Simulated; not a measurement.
# Sb: one cell under several functionals, part 2 of 2

How much do pressure and electronic structure of Sb hang on the functional? The cell is held and solved under LDA, PBEsol, r²SCAN. Some runs scale the volume too.

Several functionals; a database cell (COD). Earlier steps stand in the parts before.

**10. r²SCAN, LAPW**

Contents of input.yaml:

```yaml
crystal:
  lattice:
    - [3.16, 0.0, 0.0]
    - [0.0, 3.16, 0.0]
    - [0.0, 0.0, 3.16]
  atoms:
    - { symbol: Sb, position: [0.0, 0.0, 0.0] }
kpoints:
  mp_grid: { grid: [13, 13, 13] }
  band_path:
    path:
      - [0.0, 0.0, 0.0]
      - [0.0, 0.5, 0.0]
      - [0.5, 0.5, 0.0]
      - [0.0, 0.0, 0.0]
      - [0.5, 0.5, 0.5]
      - [0.0, 0.5, 0.0]
      - [0.5, 0.5, 0.5]
      - [0.5, 0.5, 0.0]
    npoints: 5
scf:
  occupations: { method: fermi_dirac, width: 0.05 }
hamiltonian:
  xc: r2scan
  pseudopotentials: { kind: all_electron, lapw: { basis_error: 0.001 } }
output:
  forces: true
  stress: true
  eigenvalues: true
```

Command:

```sh
$ dft run input.yaml --threads 1 --pin off --max-ram 2048MiB --backend cpu --events-out ev --progress --plain --runs-dir out
```

The log of the run, cut to the lines that bear on the results:

```text
LAPW: plane waves up to 6.952 Å⁻¹, error target 1.0e-3 eV per atom; small_component_spin mean_spin; Sb in spheres of 1.580 Å, 23 of its electrons in bands, Dirac shells []
[...]
Pseudopotentials: kind: all_electron
Pseudopotential: Sb, LAPW, valence charge 23, Koelling and Harmon's equation, gaussian nucleus
Functional definition: r2SCAN
[...]
Crystal: 1 atoms, lattice volume = 31.554 Å³
Basis set: ecut = 184.1340080007103 eV, 179 PW (Γ), exchange–correlation at level 3
Bands: 16, of which v1, the nominal top of the filled ones, is band 12 counted from 1 (11 counted from 0)
Symmetry: 48 space group operations
Space group: Pm-3m (ITA 221), of the structure as read, at distance tolerance 3.2e-5 Å
k-points: 84 of 2197
[...]
SCF iter   1: F=—  HF=-176392.334629 eV  |F-HF|=—  |Δ(HF+E_count)|=         —  Δρ=8.74e-3  dr2=1.91e-2  dr2_τ=1.26e-3  ethr=8.34e-5  ⟨swp⟩=3.2  Hψ=9322  notcnv=0
[...]
SCF iter   6: F=-176392.364222 eV  HF=-176392.364222 eV  |F-HF|=4.22e-9  |Δ(HF+E_count)|=   1.40e-6  Δρ=1.56e-6  dr2=5.36e-10  dr2_τ=6.91e-9  ethr=9.79e-10  ⟨swp⟩=3.0  Hψ=3960  notcnv=0
[...]
NSCF: frozen V_eff on 36 k-points
SCF converged after 6 iterations
Free energy (F): -176392.364222 eV
[...]
E sigma→0 (E₀):  -176392.362748 eV
Entropy (-TS):   -0.002947 eV (-2.947 meV/atom)
Fermi energy:    11.651888 eV
[...]
--- Forces (eV/Å), atoms counted from 1 ---
  atom   1  Sb    -0.00000000     0.00000000    -0.00000000
[...]
--- Stress (GPa, compression-positive) ---
       -3.727884      -0.000000       0.000000
       -0.000000      -3.727884       0.000000
        0.000000       0.000000      -3.727884
  P = ⅓ Tr σ = -3.7279 GPa (-37.279 kbar)
--- Band table (eV; the first three rows and the last of 84) ---
  k-point 0: bands = ["-136.5439", "-88.4141", "-88.4141", "-88.4141", "-18.4295", "-18.4295", "-18.2700", "-18.2700", "-18.2700", "-0.9632", "14.8570", "14.8570", "14.8570", "18.9557", "18.9557", "20.3599"]
[...]
```

Run time: 14 s. Hardware: 1 thread of AMD EPYC 7R43 (Zen 3), shared host; peak memory 0.33 GiB.

This run gives: pressure -3.73 GPa; no gap.

**11. r²SCAN, PAW**

Edit input.yaml of step 10 so:

```diff
@@ -24,3 +24,3 @@
   xc: r2scan
-  pseudopotentials: { kind: all_electron, lapw: { basis_error: 0.001 } }
+  pseudopotentials: { kind: paw }
 output:
@@ -29 +29,2 @@
   eigenvalues: true
+  efg: { contact_densities: true }
```

Command:

```sh
$ dft run input.yaml --threads 1 --pin off --max-ram 2048MiB --backend cpu --events-out ev --progress --plain --runs-dir out
```

The log of the run, cut to the lines that bear on the results:

```text
Sb: output.efg is read without spin–orbit coupling, which moves field gradients at and beside such atoms by some per cent and up to a factor of two; PAW files take it under magnetization.noncollinear and magnetization.spin_orbit
[...]
[... 1 set-up line as earlier in the session ...]
Pseudopotential: Sb, paw, valence charge 15, recommended cutoff 500 eV (meta_gga)
[... 1 set-up line as earlier in the session ...]
[...]
Crystal: 1 atoms, lattice volume = 31.554 Å³
Basis set: ecut = 500 eV, 799 PW (Γ), exchange–correlation on 96×96×96 points (64 copies of the dense FFT grid, shifted against one another)
Bands: 12, of which v1, the nominal top of the filled ones, is band 8 counted from 1 (7 counted from 0)
[... 2 set-up lines as earlier in the session ...]
k-points: 84 of 2197
[...]
NSCF: frozen V_eff on 36 k-points
SCF converged after 6 iterations
Free energy (F): -6499.052720 eV
[...]
E sigma→0 (E₀):  -6499.051245 eV
Entropy (-TS):   -0.002950 eV (-2.950 meV/atom)
Fermi energy:    9.126646 eV
[...]
--- Forces (eV/Å), atoms counted from 1 ---
  atom   1  Sb    -0.00000000    -0.00000000    -0.00000000
[...]
--- Stress (GPa, compression-positive) ---
       -3.745653       0.000000       0.000000
       -0.000000      -3.745653       0.000000
        0.000000       0.000000      -3.745653
  P = ⅓ Tr σ = -3.7457 GPa (-37.457 kbar)
--- PAW observables at the nuclei: V_zz in 10²¹ V/m², potentials from the cell's mean, atoms counted from 1 ---
  atom   1  Sb V_zz =    -0.000000   η = 0.0000   by run symmetry: forbidden
            electrostatic potential = -8409.075069 V   contact ρ = 1349277.622545 e/Å³
--- Band table (eV; the first three rows and the last of 84) ---
  k-point 0: bands = ["-20.9264", "-20.9264", "-20.7659", "-20.7659", "-20.7659", "-3.4897", "12.3344", "12.3344", "12.3344", "16.4117", "16.4117", "17.8263"]
[...]
```

Run time: 8.8 s. Hardware: 1 thread of AMD EPYC 7R43 (Zen 3), shared host; peak memory 0.45 GiB.

In short: pressure -3.75 GPa; no gap.

**12. r²SCAN, LAPW, volume × 0.96**

Contents of input.yaml:

```yaml
crystal:
  lattice:
    - [3.117292062, 0.0, 0.0]
    - [0.0, 3.117292062, 0.0]
    - [0.0, 0.0, 3.117292062]
  atoms:
    - { symbol: Sb, position: [0.0, 0.0, 0.0] }
kpoints:
  mp_grid: { grid: [13, 13, 13] }
scf:
  occupations: { method: fermi_dirac, width: 0.05 }
hamiltonian:
  xc: r2scan
  pseudopotentials: { kind: all_electron, lapw: { basis_error: 0.001 } }
output:
  forces: true
  stress: true
  eigenvalues: true
```

Command:

```sh
$ dft run input.yaml --threads 1 --pin off --max-ram 2048MiB --backend cpu --events-out ev --progress --plain --runs-dir out
```

The log of the run, cut to the lines that bear on the results:

```text
LAPW: plane waves up to 7.082 Å⁻¹, error target 1.0e-3 eV per atom; small_component_spin mean_spin; Sb in spheres of 1.559 Å, 23 of its electrons in bands, Dirac shells []
[...]
[... 3 set-up lines as earlier in the session ...]
[...]
Crystal: 1 atoms, lattice volume = 30.292 Å³
Basis set: ecut = 191.10935804254777 eV, 179 PW (Γ), exchange–correlation at level 3
Bands: 16, of which v1, the nominal top of the filled ones, is band 12 counted from 1 (11 counted from 0)
[... 2 set-up lines as earlier in the session ...]
k-points: 84 of 2197
[...]
SCF iter   1: F=—  HF=-176392.355219 eV  |F-HF|=—  |Δ(HF+E_count)|=         —  Δρ=9.43e-3  dr2=2.20e-2  dr2_τ=8.02e-4  ethr=9.62e-5  ⟨swp⟩=3.1  Hψ=9297  notcnv=0
[...]
SCF iter   6: F=-176392.386127 eV  HF=-176392.386127 eV  |F-HF|=4.25e-9  |Δ(HF+E_count)|=   1.37e-6  Δρ=1.71e-6  dr2=5.31e-10  dr2_τ=8.33e-9  ethr=9.52e-10  ⟨swp⟩=3.0  Hψ=3956  notcnv=0
[...]
SCF converged after 6 iterations
Free energy (F): -176392.386127 eV
[...]
E sigma→0 (E₀):  -176392.384765 eV
Entropy (-TS):   -0.002723 eV (-2.723 meV/atom)
Fermi energy:    12.364422 eV
[...]
--- Forces (eV/Å), atoms counted from 1 ---
  atom   1  Sb     0.00000000     0.00000000    -0.00000000
[...]
--- Stress (GPa, compression-positive) ---
       -1.741706      -0.000000       0.000000
       -0.000000      -1.741706       0.000000
        0.000000       0.000000      -1.741706
  P = ⅓ Tr σ = -1.7417 GPa (-17.417 kbar)
--- Band table (eV; the first three rows and the last of 84) ---
  k-point 0: bands = ["-135.8569", "-87.7279", "-87.7279", "-87.7279", "-17.7671", "-17.7671", "-17.5829", "-17.5829", "-17.5829", "-0.5587", "15.6839", "15.6839", "15.6839", "19.7207", "19.7207", "21.3458"]
[...]
```

It took 11 s on 1 thread of AMD EPYC 7R43 (Zen 3), shared host; peak memory 0.33 GiB.

This run gives: pressure -1.74 GPa; no gap.

**13. r²SCAN, PAW, volume × 0.96**

Edit input.yaml of step 12 so:

```diff
@@ -13,3 +13,3 @@
   xc: r2scan
-  pseudopotentials: { kind: all_electron, lapw: { basis_error: 0.001 } }
+  pseudopotentials: { kind: paw }
 output:
@@ -18 +18,2 @@
   eigenvalues: true
+  efg: { contact_densities: true }
```

Command:

```sh
$ dft run input.yaml --threads 1 --pin off --max-ram 2048MiB --backend cpu --events-out ev --progress --plain --runs-dir out
```

The log of the run, cut to the lines that bear on the results:

```text
Sb: output.efg is read without spin–orbit coupling, which moves field gradients at and beside such atoms by some per cent and up to a factor of two; PAW files take it under magnetization.noncollinear and magnetization.spin_orbit
[...]
[... 3 set-up lines as earlier in the session ...]
[...]
Crystal: 1 atoms, lattice volume = 30.292 Å³
Basis set: ecut = 500 eV, 751 PW (Γ), exchange–correlation on 96×96×96 points (64 copies of the dense FFT grid, shifted against one another)
Bands: 12, of which v1, the nominal top of the filled ones, is band 8 counted from 1 (7 counted from 0)
[... 2 set-up lines as earlier in the session ...]
k-points: 84 of 2197
[...]
SCF converged after 6 iterations
Free energy (F): -6499.074740 eV
[...]
E sigma→0 (E₀):  -6499.073379 eV
Entropy (-TS):   -0.002721 eV (-2.721 meV/atom)
Fermi energy:    9.733779 eV
[...]
--- Forces (eV/Å), atoms counted from 1 ---
  atom   1  Sb    -0.00000000    -0.00000000    -0.00000000
[...]
--- Stress (GPa, compression-positive) ---
       -1.759466      -0.000000      -0.000000
        0.000000      -1.759466       0.000000
        0.000000       0.000000      -1.759466
  P = ⅓ Tr σ = -1.7595 GPa (-17.595 kbar)
--- PAW observables at the nuclei: V_zz in 10²¹ V/m², potentials from the cell's mean, atoms counted from 1 ---
  atom   1  Sb V_zz =    -0.000000   η = 0.0000   by run symmetry: forbidden
            electrostatic potential = -8409.784354 V   contact ρ = 1349275.224724 e/Å³
--- Band table (eV; the first three rows and the last of 84) ---
  k-point 0: bands = ["-20.3687", "-20.3687", "-20.1835", "-20.1835", "-20.1835", "-3.1909", "13.0559", "13.0559", "13.0559", "17.0703", "17.0703", "18.7066"]
[...]
```

Run time: 7.3 s. Hardware: 1 thread of AMD EPYC 7R43 (Zen 3), shared host; peak memory 0.45 GiB.

Result: pressure -1.76 GPa; no gap.

**14. Functionals side by side**

| run | pressure (GPa) | SCF cycles, by the record's count |
| --- | --- | --- |
| LDA, LAPW | -5.90 | 6 |
| LDA, PAW | -5.92 | 6 |
| LDA, LAPW, volume × 1.04 | -7.21 | 6 |
| LDA, PAW, volume × 1.04 | -7.24 | 6 |
| PBEsol, LAPW | -4.90 | 6 |
| PBEsol, PAW | -4.91 | 6 |
| PBEsol, LAPW, volume × 0.96 | -3.10 | 6 |
| PBEsol, PAW, volume × 0.96 | -3.11 | 7 |
| r²SCAN, LAPW | -3.73 | 6 |
| r²SCAN, PAW | -3.75 | 6 |
| r²SCAN, LAPW, volume × 0.96 | -1.74 | 6 |
| r²SCAN, PAW, volume × 0.96 | -1.76 | 6 |

**15. What came out**

The summary covers parts 1 to 2.

| quantity | value |
| --- | --- |
| pressure, LDA (LAPW) | -5.90 GPa |
| pressure, PBEsol (LAPW) | -4.90 GPa |
| pressure, r²SCAN (LAPW) | -3.73 GPa |
| pressure, LDA, LAPW, volume × 1.04 | -7.21 GPa |
| pressure, PBEsol, LAPW, volume × 0.96 | -3.10 GPa |
| pressure, r²SCAN, LAPW, volume × 0.96 | -1.74 GPa |

LAPW pressures run LDA (-5.9 GPa) < PBEsol (-4.9 GPa) < r²SCAN (-3.7 GPa); a lower pressure means a smaller equilibrium volume. Over the pairs set side by side here (LDA, LDA, PBEsol, PBEsol, r²SCAN, r²SCAN), PAW stays within 0.03 GPa of LAPW. Spin-orbit coupling is left out, though the cell holds Sb; in elements this heavy it can shift bands and gaps by tenths of an eV.
